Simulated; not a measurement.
# C2H9BSe: one molecule under many settings, part 2 of 2

Gaussian basis; the settings change from run to run.

## (7) B3LYP/6-31G*

Options: D4 dispersion, relativity set to scalar, the search for lower states set to full.

Input file in.yaml:

```yaml
crystal:
  periodic: [false, false, false]
  atoms:
    - {symbol: C, position_ang: [-0.994247, 0.963324, -0.849310]}
    - {symbol: B, position_ang: [-0.047092, -0.277589, -0.514442]}
    - {symbol: C, position_ang: [1.432117, 0.023749, -0.006642]}
    - {symbol: Se, position_ang: [-1.133042, -1.244459, 1.243490]}
    - {symbol: H, position_ang: [-2.035143, 0.701283, -1.061382]}
    - {symbol: H, position_ang: [-0.989202, 1.742775, -0.078833]}
    - {symbol: H, position_ang: [-0.606088, 1.433816, -1.761265]}
    - {symbol: H, position_ang: [-0.177086, -1.244357, -1.237504]}
    - {symbol: H, position_ang: [1.475927, 0.772067, 0.792790]}
    - {symbol: H, position_ang: [1.987555, -0.858891, 0.324114]}
    - {symbol: H, position_ang: [1.995608, 0.442768, -0.850313]}
    - {symbol: H, position_ang: [-0.092269, -2.182269, 1.687007]}
    - {symbol: H, position_ang: [-0.796637, -0.306916, 2.327087]}
basis:
  gaussian: {orbitals: "6-31G*"}
hamiltonian: {xc: {name: B3LYP}, dispersion: d4, pseudopotentials: {relativity: scalar}}
scf: {lower_state_search: full}
output: {forces: true}
```

Launch:

```
$ dft run in.yaml --threads 4 --pin off --events-out ev --progress --plain --max-ram 10444MiB
```

The program printed (excerpt; [...] marks lines left out):

```text
Functional definition: B3LYP
  name "B3LYP"
  cite "Stephens, Devlin, Chabalowski & Frisch, J. Phys. Chem. 98, 11623 (1994) doi:10.1021/j100096a001"
  cite "Becke, Phys. Rev. A 38, 3098 (1988) doi:10.1103/PhysRevA.38.3098"
  cite "Lee, Yang & Parr, Phys. Rev. B 37, 785 (1988) doi:10.1103/PhysRevB.37.785"
  cite "Vosko, Wilk & Nusair, Can. J. Phys. 58, 1200 (1980) doi:10.1139/p80-159"
[...]
1048 factors; integrals over basis functions are off by at most 7.0e-4 eV
[...]
mean field -68847.76520020 eV, -2530.1087044160 hartree, gradient 3.1e-5 eV, S^2 0.000000; 0 other end points of the search recorded, 0 dependent functions left out
[...]
reference -68847.76543680 eV, -2530.1087131110 hartree; 30, 30 occupied and 68, 68 virtual orbitals, 1048 factors
Total energy: -68848.18781375 eV, -2530.1242351776 hartree
Relativity: scalar
[...]
Atom 3 at    -1.133042    -1.244459     1.243490 Å, force    -0.369229    -0.117485    -0.038552 eV/Å
Atom 4 at    -2.035143     0.701283    -1.061382 Å, force    -0.121210    -0.011737    -0.023909 eV/Å
Atom 5 at    -0.989202     1.742775    -0.078833 Å, force    -0.017307     0.091660     0.071729 eV/Å
Atom 6 at    -0.606088     1.433816    -1.761265 Å, force     0.033373     0.048520    -0.089856 eV/Å
Atom 7 at    -0.177086    -1.244357    -1.237504 Å, force     0.004192     0.024707     0.014913 eV/Å
Atom 8 at     1.475927     0.772067     0.792790 Å, force     0.024410     0.072721     0.091186 eV/Å
Atom 9 at     1.987555    -0.858891     0.324114 Å, force     0.070462    -0.089447     0.046632 eV/Å
Atom 10 at     1.995608     0.442768    -0.850313 Å, force     0.061666     0.041239    -0.077982 eV/Å
Atom 11 at    -0.092269    -2.182269     1.687007 Å, force     0.165831    -0.126997     0.091149 eV/Å
Atom 12 at    -0.796637    -0.306916     2.327087 Å, force     0.067793     0.127202     0.178840 eV/Å
Dipole moment:    -0.081949    -0.173145     0.532889 e Å
```

Run time: 1.6 s. Hardware: 4 threads of Intel Xeon at 2.60GHz, shared host.

Largest force 0.389 eV/Å, dipole 2.72 D.

## (8) BHLYP/def2-SVP

Set apart from the defaults: density fitting with def2-universal-jkfit, relativity set to scalar.

in.yaml, as its differences from that of step 7:

```diff
@@ -17,5 +17,4 @@
 basis:
-  gaussian: {orbitals: "6-31G*"}
-hamiltonian: {xc: {name: B3LYP}, dispersion: d4, pseudopotentials: {relativity: scalar}}
-scf: {lower_state_search: full}
+  gaussian: {orbitals: def2-SVP, fitting: {mean_field: def2-universal-jkfit}}
+hamiltonian: {xc: {name: BHLYP}, pseudopotentials: {relativity: scalar}}
 output: {forces: true}
```

Launched as before.

The program printed (excerpt; [...] marks lines left out):

```text
Functional definition: BHLYP
  name "BHLYP"
  cite "Becke, J. Chem. Phys. 98, 1372 (1993) doi:10.1063/1.464304"
  cite "Becke, Phys. Rev. A 38, 3098 (1988) doi:10.1103/PhysRevA.38.3098"
  cite "Lee, Yang & Parr, Phys. Rev. B 37, 785 (1988) doi:10.1103/PhysRevB.37.785"
[...]
653 factors; integrals over basis functions are off by at most 3.1e-1 eV
[...]
mean field -68832.10902149 eV, -2529.5333504604 hartree, gradient 5.2e-5 eV, S^2 0.000000; 0 other end points of the search recorded, 0 dependent functions left out
[...]
reference -68832.10918472 eV, -2529.5333564590 hartree; 30, 30 occupied and 89, 89 virtual orbitals, 653 factors
Total energy: -68832.10918472 eV, -2529.5333564590 hartree
Relativity: scalar
Atom 0 at    -0.994247     0.963324    -0.849310 Å, force    -0.003038     0.046703    -0.014769 eV/Å
[...]
Atom 3 at    -1.133042    -1.244459     1.243490 Å, force     0.125476    -0.121008     0.519381 eV/Å
Atom 4 at    -2.035143     0.701283    -1.061382 Å, force    -0.032920    -0.020802    -0.005603 eV/Å
Atom 5 at    -0.989202     1.742775    -0.078833 Å, force    -0.000994     0.019247     0.022829 eV/Å
Atom 6 at    -0.606088     1.433816    -1.761265 Å, force     0.016218     0.005801    -0.025877 eV/Å
Atom 7 at    -0.177086    -1.244357    -1.237504 Å, force     0.006920    -0.013501    -0.019651 eV/Å
Atom 8 at     1.475927     0.772067     0.792790 Å, force    -0.000749     0.018779     0.021756 eV/Å
Atom 9 at     1.987555    -0.858891     0.324114 Å, force     0.011440    -0.036777     0.007162 eV/Å
Atom 10 at     1.995608     0.442768    -0.850313 Å, force     0.003767     0.006145    -0.027228 eV/Å
Atom 11 at    -0.092269    -2.182269     1.687007 Å, force    -0.178569     0.113705    -0.083042 eV/Å
Atom 12 at    -0.796637    -0.306916     2.327087 Å, force    -0.093120    -0.137334    -0.160959 eV/Å
Dipole moment:    -0.110193    -0.193239     0.554731 e Å
```

Wall time 1.1 s (4 threads of Intel Xeon at 2.60GHz, shared host).

Largest force 0.548 eV/Å, dipole 2.87 D.

## (9) B3LYP5/def2-mTZVPP

Options: multiplicity 3, the search for lower states set to light.

in.yaml, as its differences from that of step 8:

```diff
@@ -17,4 +17,6 @@
 basis:
-  gaussian: {orbitals: def2-SVP, fitting: {mean_field: def2-universal-jkfit}}
-hamiltonian: {xc: {name: BHLYP}, pseudopotentials: {relativity: scalar}}
+  gaussian: {orbitals: def2-mTZVPP}
+magnetization: {spin_polarized: true, initial_magnetization: 2}
+hamiltonian: {xc: {name: B3LYP5}}
+scf: {lower_state_search: light}
 output: {forces: true}
```

Same command.

The program printed (excerpt; [...] marks lines left out):

```text
Functional definition: B3LYP5
  name "B3LYP5"
  cite "Stephens, Devlin, Chabalowski & Frisch, J. Phys. Chem. 98, 11623 (1994) doi:10.1021/j100096a001"
  cite "Becke, Phys. Rev. A 38, 3098 (1988) doi:10.1103/PhysRevA.38.3098"
  cite "Lee, Yang & Parr, Phys. Rev. B 37, 785 (1988) doi:10.1103/PhysRevB.37.785"
  cite "Vosko, Wilk & Nusair, Can. J. Phys. 58, 1200 (1980) doi:10.1139/p80-159"
[...]
1290 factors; integrals over basis functions are off by at most 1.2e-3 eV
[...]
mean field -68237.05416646 eV, -2507.6654878808 hartree, gradient 2.0e-5 eV, S^2 2.004675; 6 other end points of the search recorded, 0 dependent functions left out
[...]
reference -68237.05444102 eV, -2507.6654979709 hartree; 31, 29 occupied and 107, 109 virtual orbitals, 1290 factors
Total energy: -68237.05444102 eV, -2507.6654979709 hartree
[...]
Atom 3 at    -1.133042    -1.244459     1.243490 Å, force    -4.001526    -0.219907    -3.334496 eV/Å
Atom 4 at    -2.035143     0.701283    -1.061382 Å, force     0.073486    -0.002044    -0.011767 eV/Å
Atom 5 at    -0.989202     1.742775    -0.078833 Å, force    -0.014506     0.019802    -0.023787 eV/Å
Atom 6 at    -0.606088     1.433816    -1.761265 Å, force     0.171596     0.009349    -0.161434 eV/Å
Atom 7 at    -0.177086    -1.244357    -1.237504 Å, force    -0.073256    -0.031581     0.261672 eV/Å
Atom 8 at     1.475927     0.772067     0.792790 Å, force     0.107898     0.035562    -0.030566 eV/Å
Atom 9 at     1.987555    -0.858891     0.324114 Å, force     0.041272     0.030162    -0.022283 eV/Å
Atom 10 at     1.995608     0.442768    -0.850313 Å, force    -0.184460     0.021189    -0.274446 eV/Å
Atom 11 at    -0.092269    -2.182269     1.687007 Å, force     2.375400    -1.050541     1.638161 eV/Å
Atom 12 at    -0.796637    -0.306916     2.327087 Å, force     1.448692     0.999348     2.584497 eV/Å
Dipole moment:     0.036683     0.003600     0.211984 e Å
```

Wall time 5.5 s (4 threads of Intel Xeon at 2.60GHz, shared host).

Largest force 5.213 eV/Å, dipole 1.03 D, ⟨S²⟩ 2.005.

## (10) B3LYP5/def2-TZVP

Set apart from the defaults: relativity set to scalar, the search for lower states set to light.

in.yaml, as its differences from that of step 9:

```diff
@@ -17,6 +17,4 @@
 basis:
-  gaussian: {orbitals: def2-mTZVPP}
-magnetization: {spin_polarized: true, initial_magnetization: 2}
-hamiltonian: {xc: {name: B3LYP5}}
+  gaussian: {orbitals: def2-TZVP}
+hamiltonian: {xc: {name: B3LYP5}, pseudopotentials: {relativity: scalar}}
 scf: {lower_state_search: light}
-output: {forces: true}
```

Launched as before.

The program printed (excerpt; [...] marks lines left out):

```text
Functional definition: B3LYP5
  name "B3LYP5"
  cite "Stephens, Devlin, Chabalowski & Frisch, J. Phys. Chem. 98, 11623 (1994) doi:10.1021/j100096a001"
  cite "Becke, Phys. Rev. A 38, 3098 (1988) doi:10.1103/PhysRevA.38.3098"
  cite "Lee, Yang & Parr, Phys. Rev. B 37, 785 (1988) doi:10.1103/PhysRevB.37.785"
  cite "Vosko, Wilk & Nusair, Can. J. Phys. 58, 1200 (1980) doi:10.1139/p80-159"
[...]
1334 factors; their error is unknown
[...]
mean field -68841.78302204 eV, -2529.8888634235 hartree, gradient 3.0e-5 eV, S^2 0.000000; 0 other end points of the search recorded, 0 dependent functions left out
reference -68841.78331068 eV, -2529.8888740308 hartree; 30, 30 occupied and 165, 165 virtual orbitals, 1334 factors
Total energy: -68841.78331068 eV, -2529.8888740308 hartree
Relativity: scalar
```

Run time: 2.1 s. Hardware: 4 threads of Intel Xeon at 2.60GHz, shared host.

## (11) All runs side by side

```csv
level,charge,multiplicity,geometry,functions,energy (eV),time
LC-wPBE/cc-pVTZ,0,1,relaxed,259,-68238.276,18 s
wPBEh/ANO-RCC-VTZP,-1,2,relaxed,259,-69008.609,25 s
B97M-V/x2c-TZVPPall,0,3,scaled,267,-68997.501,81 s
SVWN5/aug-pcseg-2,0,1,relaxed,404,-68127.196,4.5 s
wB97X-V/ANO-RCC-VTZP,0,1,relaxed,259,-69013.506,20 s
B3LYP/6-31G*,0,1,relaxed,98,-68848.188,1.6 s
BHLYP/def2-SVP,0,1,relaxed,119,-68832.109,1.1 s
B3LYP5/def2-mTZVPP,0,3,relaxed,138,-68237.054,5.5 s
B3LYP5/def2-TZVP,0,1,relaxed,195,-68841.783,2.1 s
```

## (12) Results

What follows sums up all 2 parts.

| quantity | value |
| --- | --- |
| runs | 9 |
| quickest | BHLYP/def2-SVP, 1.1 s |
| slowest | B97M-V/x2c-TZVPPall, 81 s |
| spread of total energies, same state and geometry | 886.3 eV |
| dipole, same state and geometry | 2.71 to 2.87 D |

**Reading.** Run time spans a factor of 77, from BHLYP/def2-SVP to B97M-V/x2c-TZVPPall. The jobs differ in tasks and options as well as level. The totals spread over 886 eV; they can't be compared across methods or bases. Some of these runs are scalar-relativistic and others not, which shifts the totals of all-electron atoms past neon by eV; core potentials, where a basis has them, take the core out of the total altogether. At the PBE0-D4/def2-TZVP geometry and in the same state, runs without warnings or point charges leave forces up to 0.55 eV/Å (BHLYP/def2-SVP). At that geometry and state the dipole changes by 6 % between the lowest and highest value.
